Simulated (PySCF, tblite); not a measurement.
**C7H7FO: geometry, infrared bands, NMR shifts, spin-spin couplings and electronic excitations**

Wanted: the infrared bands, NMR shifts, spin-spin couplings and electronic excitations of C7H7FO (`OCc1ccc(F)cc1`), by calculation.

Programs: tblite 0.8.0 and PySCF 2.14.0, with density-fitted response routines of our own. Each step states its level of theory. These are calculated values for one molecule in the gas phase, unless marked as measured. Atoms are numbered from 0 throughout.

### Step 1. Starting geometry

16 atoms, charge 0, multiplicity 1; geometry from: force field or distance geometry start.

Bonds of the start (Å): O0–C1 1.41, C1–C2 1.50, C2–C3 1.37, C3–C4 1.39, C4–C5 1.38, C5–F6 1.36, C5–C7 1.38, C7–C8 1.40, C8–C2 1.40, O0–H9 1.01, C1–H10 1.12, C1–H11 1.08, C3–H12 1.10, C4–H13 1.08, C7–H14 1.08, C8–H15 1.09.

### Step 2. Relaxing the molecule with GFN2-xTB

Job settings and geometry (Å):

```
{"job": {"kind": "relax", "xc": "GFN2-xTB", "basis": "xTB"}, "charge": 0, "multiplicity": 1}
O     -2.472000     0.097200     1.044900
C     -2.006800    -0.335600    -0.216400
C     -0.516100    -0.210300    -0.152300
C      0.286100    -1.236000     0.281100
C      1.666000    -1.034300     0.312400
C      2.180200     0.176300    -0.116700
F      3.522300     0.368900    -0.097200
C      1.404600     1.226400    -0.556300
C      0.020500     1.007300    -0.574800
H     -2.656200     1.078900     0.911700
H     -2.322500    -1.406300    -0.312000
H     -2.495200     0.276600    -0.963100
H     -0.160600    -2.176600     0.620400
H      2.357700    -1.801600     0.638000
H      1.823900     2.166800    -0.881000
H     -0.639500     1.811200    -0.908800
```

Launch:

```sh
OMP_NUM_THREADS=1 python probes_run.py task.json out
```

One launch serves the whole session: the jobs run in the order shown.

**Question.** This job is followed by: GFN2-xTB harmonic vibrations, gas phase; PBE0-D3(BJ)/def2-SVP geometry optimisation, gas phase; GIAO PBE0/pcSseg-1 NMR shielding, non-relativistic, gas phase; B3LYP/pcJ-1 indirect spin-spin coupling, non-relativistic, gas phase; TDDFT CAM-B3LYP/def2-SVPD, vertical, gas phase, core orbitals frozen in the response; GIAO CAM-B3LYP/pcSseg-1 NMR shielding, non-relativistic, gas phase. Predict these results of the whole session: strongest single infrared mode (GFN2-xTB); zero-point energy (GFN2-xTB); point group; rotational constants (main isotopes); 13C shifts against TMS (PBE0/pcSseg-1, means over atoms taken as alike); 1H shifts against TMS (PBE0/pcSseg-1, means over atoms taken as alike); 17O shifts against H2O (PBE0/pcSseg-1); 19F shifts against CFCl3 (PBE0/pcSseg-1); surface potential, 1st and 99th percentile; largest coupling of the table (B3LYP/pcJ-1); lowest singlet (CAM-B3LYP/def2-SVPD); brightest single state of those computed; lowest triplet; vertical ionisation energy (ΔSCF); range of the shift of C5.

As calculated:

| quantity | value |
| --- | --- |
| strongest single infrared mode (GFN2-xTB) | 352 cm⁻¹, 97 km/mol |
| zero-point energy (GFN2-xTB) | 75.8 kcal/mol |
| point group | C1 |
| rotational constants (main isotopes) | 4.70, 0.94, 0.80 GHz |
| 13C shifts against TMS (PBE0/pcSseg-1, means over atoms taken as alike) | 169.8, 143.2, 132.3, 120.7, 67.3 ppm |
| 1H shifts against TMS (PBE0/pcSseg-1, means over atoms taken as alike) | 7.55, 7.16, 4.70, 0.10 ppm |
| 17O shifts against H2O (PBE0/pcSseg-1) | 40.8 ppm |
| 19F shifts against CFCl3 (PBE0/pcSseg-1) | -113.1 ppm |
| measured, and computed on the same scale | F6 δ -115.5, -113.1 ppm |
| surface potential, 1st and 99th percentile | -1.40 V and 2.01 V |
| largest coupling of the table (B3LYP/pcJ-1) | 1J(C,F) C5–F6, -314.7 Hz |
| lowest singlet (CAM-B3LYP/def2-SVPD) | 5.29 eV (235 nm), f = 0.016 |
| brightest single state of those computed | state 4, 6.98 eV, f = 0.460 |
| lowest triplet | 4.03 eV |
| vertical ionisation energy (ΔSCF) | 9.05 eV |
| range of the shift of C5 | 169.8 to 174.5 ppm |

In words: Over 56 steps the energy fell by 0.275 eV; of the close pairs, O0–H9 changed most, 1.008 to 0.964 Å (GFN2-xTB). No mode is imaginary among the 42: a minimum at this level. The strongest single mode, at 352 cm⁻¹, moves mainly H9. Unscaled tight-binding wavenumbers are off by several per cent, some by more. Its intensities can rank the bands wrongly. Over 13 steps the energy fell by 0.123 eV; of the close pairs, C5–F6 changed most, 1.349 to 1.333 Å (PBE0/def2-SVP). No frequency check was run at this level, so the end point may be a saddle. Vibration, temperature and solvent are missing from the calculation, and it holds one conformer, so part of the miss against the measured shifts is not the functional's. NICS(1)zz of -28 ppm above the planar ring from C2 marks a diatropic (aromatic) ring current. In the run at B3LYP/pcJ-1, the largest coupling of the table is C5–F6, -314.7 Hz, of which the Fermi-contact term gives -308.3 Hz. Couplings across rotatable bonds belong to this one conformer; where others are populated, the observed values are averages. The lowest singlet, at 5.29 eV, is HOMO→LUMO 0.73, HOMO−1→LUMO+1 0.24 and is weak; of the 10 states computed, the strongest absorption comes from state 4 at 6.98 eV. The lowest triplet lies 1.25 eV below the lowest singlet (triplets in Tamm-Dancoff, singlets in full TDDFT). In ppm, C5 moves most: its shift spreads over 4.7 ppm, from 169.8 (PBE0/pcSseg-1) to 174.5 (CAM-B3LYP/pcSseg-1).

**Sources of the measured values.**

G. Saielli, R. Bini, A. Bagno, Computational 19F NMR. 2. Organic compounds, RSC Adv. 2014, ESI (exp. from Berger-Braun-Kalinowski 1994 and Everett 1995) reports: 19F shift of F6 against CFCl3 (phase not stated) -115.5 ppm.

Wall time of the runs with 16 atoms in the input: CAM-B3LYP/pcSseg-1 NMR shielding in PySCF, 32 s; PBE0/pcSseg-1 NMR shielding in PySCF, 37 s; B3LYP/pcJ-1 indirect spin-spin coupling in PySCF, 86 s; PBE0-D3(BJ)/def2-SVP geometry optimisation in PySCF, 2.9 min; TDDFT CAM-B3LYP/def2-SVPD in PySCF, 3.3 min. They ran on one thread of Arm Neoverse V1. Each time covers all that its run computed. The hosts were shared with other jobs, which can slow a run.
